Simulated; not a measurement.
**C2H5ClSn: a few dozen steps of dynamics**

What does C2H5ClSn do in its first 100 fs with a Nosé-Hoover thermostat, with the temperature set to 700 K?

Program: an electronic-structure code, Gaussian basis. Level of theory: r2SCAN/def2-SVP with D3(BJ) with three-body dispersion. These are calculated values, not measurements.

### 1 Structure used throughout

The geometry comes from an earlier relaxation with PBE0-D4/def2-TZVP; it is a stationary point, not always the lowest conformer. Sn takes the def2 core potential; no spin-orbit term is included.

SMILES `C=[CH][SnH2][Cl]`, 9 atoms, charge 0, spin multiplicity 1.

Atoms are counted from 1 here; the program's logs count them from 0.

Bond lengths: C1–C2 1.327 Å, C1–H5 1.087 Å, C1–H6 1.087 Å, C2–Sn3 2.113 Å, C2–H7 1.087 Å, Sn3–Cl4 2.341 Å, Sn3–H8 1.703 Å, Sn3–H9 1.704 Å. Angles: C2–C1–H5 121.7°, C2–C1–H6 122.5°, H5–C1–H6 115.8°, C1–C2–Sn3 121.6°, C1–C2–H7 119.7°, Sn3–C2–H7 118.7°, C2–Sn3–Cl4 107.2°, C2–Sn3–H8 114.2°, C2–Sn3–H9 110.2°, Cl4–Sn3–H8 104.7°, Cl4–Sn3–H9 106.6°, H8–Sn3–H9 113.3°.

### 2 The run

in.yaml reads:

```yaml
crystal:
  periodic: [false, false, false]
  atoms:
    - {symbol: C, position_ang: [-0.113796, 1.594324, -0.548981]}
    - {symbol: C, position_ang: [0.432036, 0.389403, -0.658432]}
    - {symbol: Sn, position_ang: [0.036684, -1.136038, 0.749205]}
    - {symbol: Cl, position_ang: [-1.026367, -2.876833, -0.399256]}
    - {symbol: H, position_ang: [0.088775, 2.381939, -1.270778]}
    - {symbol: H, position_ang: [-0.790804, 1.856982, 0.259677]}
    - {symbol: H, position_ang: [1.097579, 0.173433, -1.489915]}
    - {symbol: H, position_ang: [1.431290, -1.848819, 1.418192]}
    - {symbol: H, position_ang: [-1.066997, -0.580692, 1.923188]}
basis:
  gaussian: {orbitals: def2-SVP}
hamiltonian: {xc: {name: r2SCAN}, dispersion: d3bjatm}
md: {timestep: 2 fs, n_steps: 50, ensemble: nvt_nose_hoover, temperature: 700, initial_velocities: maxwell_boltzmann, seed: 219}
```

Launch:

```
dft run in.yaml --threads 4 --pin off --events-out ev --progress --plain --max-ram 10444MiB
```

Standard output:

```text
Functional definition: r2SCAN
  name "r2SCAN"
  cite "Furness, Kaplan, Ning, Perdew & Sun, J. Phys. Chem. Lett. 11, 8208 (2020) doi:10.1021/acs.jpclett.0c02405"
  cite "Furness, Kaplan, Ning, Perdew & Sun, J. Phys. Chem. Lett. 11, 9248 (2020) doi:10.1021/acs.jpclett.0c03077"
  parent r2scan
  parameter k0 = 0.174
  parameter k1 = 0.065
  parameter a1 = 4.9479
  exchange = r2scan_x(k0 = k0, k1 = k1, a1 = a1)
  correlation = r2scan_c
1092 factors; their error is unknown
mean field evaluation 1: about -20497.9929 eV, gradient 4.6e1 eV
mean field evaluation 2: about -20487.5822 eV, gradient 7.3e1 eV
mean field evaluation 4: about -20503.8656 eV, gradient 3.3e0 eV
mean field evaluation 8: about -20503.8961 eV, gradient 1.5e-1 eV
mean field evaluation 16: about -20503.8564 eV, gradient 1.2e-4 eV
mean field -20503.85637401 eV, -753.5028237319 hartree, gradient 1.4e-5 eV, S^2 0.000000; 0 other end points of the search recorded, 0 dependent functions left out
the calculation of the forces begins
reference -20503.85638503 eV, -753.5028241367 hartree; 28, 28 occupied and 69, 69 virtual orbitals, 1092 factors
md step     0: t =     0.00 fs  T =   700.0 K  F+E_penalty+E_count = -20503.91447202 eV  E_kin = 0.633374 eV  conserved = -20503.28109802 eV  (29 SCF iters)
these checks for a lower state are left out or cut short: starts, cluster_reference, orbital_swaps, neighbouring_geometries, increment
1092 factors; their error is unknown
mean field -20503.69063830 eV, -753.4967330570 hartree, gradient 1.2e-5 eV, S^2 0.000000; 0 other end points of the search recorded, 0 dependent functions left out
the calculation of the forces begins
reference -20503.69064938 eV, -753.4967334640 hartree; 28, 28 occupied and 69, 69 virtual orbitals, 1092 factors
md step     1: t =     2.00 fs  T =   542.0 K  F+E_penalty+E_count = -20503.74852301 eV  E_kin = 0.490447 eV  conserved = -20503.25808687 eV  (31 SCF iters, 3 dispersion substeps)
these checks for a lower state are left out or cut short: starts, cluster_reference, orbital_swaps, neighbouring_geometries, increment
1092 factors; their error is unknown
mean field evaluation 32: about -20503.5320 eV, gradient 9.4e-6 eV
mean field -20503.53201275 eV, -753.4909036752 hartree, gradient 9.4e-6 eV, S^2 0.000000; 0 other end points of the search recorded, 0 dependent functions left out
the calculation of the forces begins
reference -20503.53202382 eV, -753.4909040824 hartree; 28, 28 occupied and 69, 69 virtual orbitals, 1092 factors
md step     2: t =     4.00 fs  T =   381.9 K  F+E_penalty+E_count = -20503.58970766 eV  E_kin = 0.345514 eV  conserved = -20503.24428490 eV  (32 SCF iters, 3 dispersion substeps)
[... from here on, the SCF cycles and remarks between the steps are left out ...]
md step     3: t =     6.00 fs  T =   398.3 K  F+E_penalty+E_count = -20503.62421847 eV  E_kin = 0.360407 eV  conserved = -20503.26409461 eV  (30 SCF iters, 3 dispersion substeps)
md step     4: t =     8.00 fs  T =   439.2 K  F+E_penalty+E_count = -20503.65154135 eV  E_kin = 0.397389 eV  conserved = -20503.25477206 eV  (31 SCF iters, 3 dispersion substeps)
md step     5: t =    10.00 fs  T =   446.9 K  F+E_penalty+E_count = -20503.67302701 eV  E_kin = 0.404366 eV  conserved = -20503.26975729 eV  (31 SCF iters, 3 dispersion substeps)
md step     6: t =    12.00 fs  T =   335.1 K  F+E_penalty+E_count = -20503.55123481 eV  E_kin = 0.303178 eV  conserved = -20503.24967873 eV  (32 SCF iters, 3 dispersion substeps)
md step     7: t =    14.00 fs  T =   304.7 K  F+E_penalty+E_count = -20503.52558176 eV  E_kin = 0.275687 eV  conserved = -20503.25206687 eV  (32 SCF iters, 3 dispersion substeps)
md step     8: t =    16.00 fs  T =   349.6 K  F+E_penalty+E_count = -20503.57442738 eV  E_kin = 0.316295 eV  conserved = -20503.26100360 eV  (32 SCF iters, 3 dispersion substeps)
md step     9: t =    18.00 fs  T =   409.1 K  F+E_penalty+E_count = -20503.61989627 eV  E_kin = 0.370173 eV  conserved = -20503.25354453 eV  (32 SCF iters, 3 dispersion substeps)
md step    10: t =    20.00 fs  T =   447.5 K  F+E_penalty+E_count = -20503.67082886 eV  E_kin = 0.404933 eV  conserved = -20503.27092243 eV  (32 SCF iters, 3 dispersion substeps)
md step    11: t =    22.00 fs  T =   332.1 K  F+E_penalty+E_count = -20503.54577718 eV  E_kin = 0.300520 eV  conserved = -20503.25148950 eV  (30 SCF iters, 3 dispersion substeps)
md step    12: t =    24.00 fs  T =   291.5 K  F+E_penalty+E_count = -20503.50384444 eV  E_kin = 0.263779 eV  conserved = -20503.24738250 eV  (32 SCF iters, 3 dispersion substeps)
md step    13: t =    26.00 fs  T =   374.6 K  F+E_penalty+E_count = -20503.59240364 eV  E_kin = 0.338975 eV  conserved = -20503.26205335 eV  (31 SCF iters, 3 dispersion substeps)
md step    14: t =    28.00 fs  T =   477.4 K  F+E_penalty+E_count = -20503.67900690 eV  E_kin = 0.431966 eV  conserved = -20503.25748616 eV  (30 SCF iters, 3 dispersion substeps)
md step    15: t =    30.00 fs  T =   502.9 K  F+E_penalty+E_count = -20503.71252937 eV  E_kin = 0.455014 eV  conserved = -20503.27018060 eV  (31 SCF iters, 3 dispersion substeps)
md step    16: t =    32.00 fs  T =   361.5 K  F+E_penalty+E_count = -20503.55904905 eV  E_kin = 0.327059 eV  conserved = -20503.24671666 eV  (32 SCF iters, 3 dispersion substeps)
md step    17: t =    34.00 fs  T =   314.4 K  F+E_penalty+E_count = -20503.51941570 eV  E_kin = 0.284445 eV  conserved = -20503.25143343 eV  (32 SCF iters, 3 dispersion substeps)
md step    18: t =    36.00 fs  T =   327.4 K  F+E_penalty+E_count = -20503.53507749 eV  E_kin = 0.296256 eV  conserved = -20503.25707207 eV  (30 SCF iters, 3 dispersion substeps)
md step    19: t =    38.00 fs  T =   369.8 K  F+E_penalty+E_count = -20503.56737842 eV  E_kin = 0.334592 eV  conserved = -20503.25312660 eV  (30 SCF iters, 3 dispersion substeps)
md step    20: t =    40.00 fs  T =   396.3 K  F+E_penalty+E_count = -20503.60081031 eV  E_kin = 0.358548 eV  conserved = -20503.26504390 eV  (30 SCF iters, 3 dispersion substeps)
md step    21: t =    42.00 fs  T =   294.3 K  F+E_penalty+E_count = -20503.48881334 eV  E_kin = 0.266278 eV  conserved = -20503.24764228 eV  (31 SCF iters, 3 dispersion substeps)
md step    22: t =    44.00 fs  T =   281.2 K  F+E_penalty+E_count = -20503.47438976 eV  E_kin = 0.254406 eV  conserved = -20503.24716233 eV  (31 SCF iters, 3 dispersion substeps)
md step    23: t =    46.00 fs  T =   363.5 K  F+E_penalty+E_count = -20503.55728702 eV  E_kin = 0.328940 eV  conserved = -20503.25800314 eV  (30 SCF iters, 3 dispersion substeps)
md step    24: t =    48.00 fs  T =   465.4 K  F+E_penalty+E_count = -20503.64196898 eV  E_kin = 0.421128 eV  conserved = -20503.25384856 eV  (32 SCF iters, 3 dispersion substeps)
md step    25: t =    50.00 fs  T =   507.8 K  F+E_penalty+E_count = -20503.68863822 eV  E_kin = 0.459496 eV  conserved = -20503.26623149 eV  (32 SCF iters, 3 dispersion substeps)
md step    26: t =    52.00 fs  T =   383.8 K  F+E_penalty+E_count = -20503.55163934 eV  E_kin = 0.347264 eV  conserved = -20503.24532447 eV  (31 SCF iters, 3 dispersion substeps)
md step    27: t =    54.00 fs  T =   331.5 K  F+E_penalty+E_count = -20503.50413535 eV  E_kin = 0.299985 eV  conserved = -20503.24833346 eV  (31 SCF iters, 3 dispersion substeps)
md step    28: t =    56.00 fs  T =   343.7 K  F+E_penalty+E_count = -20503.51633243 eV  E_kin = 0.310976 eV  conserved = -20503.25274214 eV  (32 SCF iters, 3 dispersion substeps)
md step    29: t =    58.00 fs  T =   393.4 K  F+E_penalty+E_count = -20503.55605331 eV  E_kin = 0.355931 eV  conserved = -20503.25116490 eV  (32 SCF iters, 3 dispersion substeps)
md step    30: t =    60.00 fs  T =   433.7 K  F+E_penalty+E_count = -20503.59967995 eV  E_kin = 0.392403 eV  conserved = -20503.26258195 eV  (32 SCF iters, 3 dispersion substeps)
md step    31: t =    62.00 fs  T =   343.0 K  F+E_penalty+E_count = -20503.49719698 eV  E_kin = 0.310360 eV  conserved = -20503.24628043 eV  (31 SCF iters, 3 dispersion substeps)
md step    32: t =    64.00 fs  T =   330.0 K  F+E_penalty+E_count = -20503.47892173 eV  E_kin = 0.298571 eV  conserved = -20503.24352741 eV  (32 SCF iters, 3 dispersion substeps)
md step    33: t =    66.00 fs  T =   433.4 K  F+E_penalty+E_count = -20503.57765932 eV  E_kin = 0.392136 eV  conserved = -20503.25310341 eV  (32 SCF iters, 3 dispersion substeps)
md step    34: t =    68.00 fs  T =   536.6 K  F+E_penalty+E_count = -20503.67560308 eV  E_kin = 0.485493 eV  conserved = -20503.26344927 eV  (31 SCF iters, 3 dispersion substeps)
md step    35: t =    70.00 fs  T =   485.2 K  F+E_penalty+E_count = -20503.62063216 eV  E_kin = 0.438999 eV  conserved = -20503.26116592 eV  (30 SCF iters, 3 dispersion substeps)
md step    36: t =    72.00 fs  T =   292.0 K  F+E_penalty+E_count = -20503.42027759 eV  E_kin = 0.264175 eV  conserved = -20503.24045681 eV  (31 SCF iters, 3 dispersion substeps)
md step    37: t =    74.00 fs  T =   235.2 K  F+E_penalty+E_count = -20503.36769971 eV  E_kin = 0.212808 eV  conserved = -20503.24263831 eV  (32 SCF iters, 3 dispersion substeps)
md step    38: t =    76.00 fs  T =   313.4 K  F+E_penalty+E_count = -20503.43852148 eV  E_kin = 0.283549 eV  conserved = -20503.24639348 eV  (30 SCF iters, 3 dispersion substeps)
md step    39: t =    78.00 fs  T =   476.1 K  F+E_penalty+E_count = -20503.59352599 eV  E_kin = 0.430827 eV  conserved = -20503.25957799 eV  (30 SCF iters, 3 dispersion substeps)
md step    40: t =    80.00 fs  T =   555.0 K  F+E_penalty+E_count = -20503.66816356 eV  E_kin = 0.502191 eV  conserved = -20503.27011550 eV  (31 SCF iters, 3 dispersion substeps)
md step    41: t =    82.00 fs  T =   392.7 K  F+E_penalty+E_count = -20503.48981726 eV  E_kin = 0.355319 eV  conserved = -20503.24541169 eV  (30 SCF iters, 3 dispersion substeps)
md step    42: t =    84.00 fs  T =   286.6 K  F+E_penalty+E_count = -20503.38498478 eV  E_kin = 0.259314 eV  conserved = -20503.24154221 eV  (32 SCF iters, 3 dispersion substeps)
md step    43: t =    86.00 fs  T =   279.9 K  F+E_penalty+E_count = -20503.38997618 eV  E_kin = 0.253277 eV  conserved = -20503.25682208 eV  (32 SCF iters, 3 dispersion substeps)
md step    44: t =    88.00 fs  T =   327.9 K  F+E_penalty+E_count = -20503.41490816 eV  E_kin = 0.296685 eV  conserved = -20503.24303006 eV  (31 SCF iters, 3 dispersion substeps)
md step    45: t =    90.00 fs  T =   439.8 K  F+E_penalty+E_count = -20503.53170137 eV  E_kin = 0.397898 eV  conserved = -20503.26465306 eV  (32 SCF iters, 3 dispersion substeps)
md step    46: t =    92.00 fs  T =   364.7 K  F+E_penalty+E_count = -20503.42917276 eV  E_kin = 0.330029 eV  conserved = -20503.23641864 eV  (32 SCF iters, 3 dispersion substeps)
md step    47: t =    94.00 fs  T =   401.6 K  F+E_penalty+E_count = -20503.45848910 eV  E_kin = 0.363411 eV  conserved = -20503.23856668 eV  (32 SCF iters, 3 dispersion substeps)
md step    48: t =    96.00 fs  T =   508.9 K  F+E_penalty+E_count = -20503.57356047 eV  E_kin = 0.460498 eV  conserved = -20503.26401849 eV  (32 SCF iters, 3 dispersion substeps)
md step    49: t =    98.00 fs  T =   523.8 K  F+E_penalty+E_count = -20503.54734012 eV  E_kin = 0.473986 eV  conserved = -20503.23281964 eV  (29 SCF iters, 3 dispersion substeps)
these checks for a lower state are left out or cut short: starts, cluster_reference, orbital_swaps, neighbouring_geometries, increment
1092 factors; their error is unknown
mean field -20503.59489302 eV, -753.4932144826 hartree, gradient 1.5e-5 eV, S^2 0.000000; 0 other end points of the search recorded, 0 dependent functions left out
the calculation of the forces begins
reference -20503.59490416 eV, -753.4932148922 hartree; 28, 28 occupied and 69, 69 virtual orbitals, 1092 factors
1092 factors; their error is unknown
mean field evaluation 416: about -20503.6339 eV, gradient 2.1e-1 eV
mean field -20503.59489302 eV, -753.4932144826 hartree, gradient 1.8e-5 eV, S^2 0.000000; 1 other end points of the search recorded, 0 dependent functions left out
the calculation of the forces begins
reference -20503.59490416 eV, -753.4932148922 hartree; 28, 28 occupied and 69, 69 virtual orbitals, 1092 factors
md step    50: t =   100.00 fs  T =   615.2 K  F+E_penalty+E_count = -20503.65253939 eV  E_kin = 0.556631 eV  conserved = -20503.26476159 eV  (30 SCF iters, 3 dispersion substeps)
Total energy: -20503.65255054 eV, -753.4953333573 hartree
Atom 0 at    -0.340968     1.456400    -0.819596 Å, force     2.068132     1.397587    -1.303811 eV/Å
Atom 1 at     0.604354     0.620401    -0.432298 Å, force     0.460324    -2.129042     1.160878 eV/Å
Atom 2 at     0.070883    -1.155360     0.765603 Å, force     0.443061     0.411372    -0.422180 eV/Å
Atom 3 at    -1.129860    -2.832582    -0.433554 Å, force     0.067363     0.263204     0.002520 eV/Å
Atom 4 at    -0.024495     2.275784    -1.503950 Å, force    -0.580658    -0.066428     0.366336 eV/Å
Atom 5 at    -1.325899     1.409410    -0.455425 Å, force    -1.697295    -0.088652     0.234126 eV/Å
Atom 6 at     1.696741     0.631303    -0.651130 Å, force    -0.706011     0.349871    -0.369344 eV/Å
Atom 7 at     1.557502    -1.891359     1.127778 Å, force     0.170329    -0.205954     0.147186 eV/Å
Atom 8 at    -0.878193    -0.832080     2.128151 Å, force    -0.225246     0.068042     0.184289 eV/Å
Dipole moment:     0.233894     0.559559     0.155877 e Å
```

Wall time 55 s (4 threads of Intel Xeon Platinum 8488C, shared host).

### 3 Frames and traces

Every 4 steps, with energies from the start:

```csv
time (fs),T (K),potential (meV),conserved (meV),Sn3–Cl4 (Å)
0.0,700,0.0,0.00,2.341
8.0,439,262.9,26.33,2.393
16.0,350,340.0,20.09,2.440
24.0,292,410.6,33.71,2.471
32.0,361,355.4,34.38,2.481
40.0,396,313.7,16.05,2.466
48.0,465,272.5,27.25,2.429
56.0,344,398.1,28.36,2.378
64.0,330,435.6,37.57,2.324
72.0,292,494.2,40.64,2.284
80.0,555,246.3,10.98,2.275
88.0,328,499.6,38.07,2.301
96.0,509,340.9,17.08,2.354
```

Positions (Å) and forces (eV/Å) at 100.0 fs:

```xyz
9

C    -0.341    1.456   -0.820    2.068    1.398   -1.304
C     0.604    0.620   -0.432    0.460   -2.129    1.161
Sn    0.071   -1.155    0.766    0.443    0.411   -0.422
Cl   -1.130   -2.833   -0.434    0.067    0.263    0.003
H    -0.024    2.276   -1.504   -0.581   -0.066    0.366
H    -1.326    1.409   -0.455   -1.697   -0.089    0.234
H     1.697    0.631   -0.651   -0.706    0.350   -0.369
H     1.558   -1.891    1.128    0.170   -0.206    0.147
H    -0.878   -0.832    2.128   -0.225    0.068    0.184
```

### 4 Results

| quantity | value |
| --- | --- |
| length | 50 steps of 2.0 fs |
| temperature, first and last frame | 700, 615 K |
| temperature, second half | mean 405 K, from 235 to 615 K |
| swing of the potential | 547 meV |
| largest change of the conserved energy | 48.28 meV |
| range of Sn3–Cl4 | 2.274 to 2.481 Å |

The temperature starts at 700 K and ranges from 235 to 700 K; in so small a system it swings widely. The conserved energy moves by 48.28 meV, 8.8 % of the potential's swing: the step is long for the fastest motion. Sn3–Cl4 swings most, by 0.21 Å; no bond breaks. A run of 100 fs gives no averages.
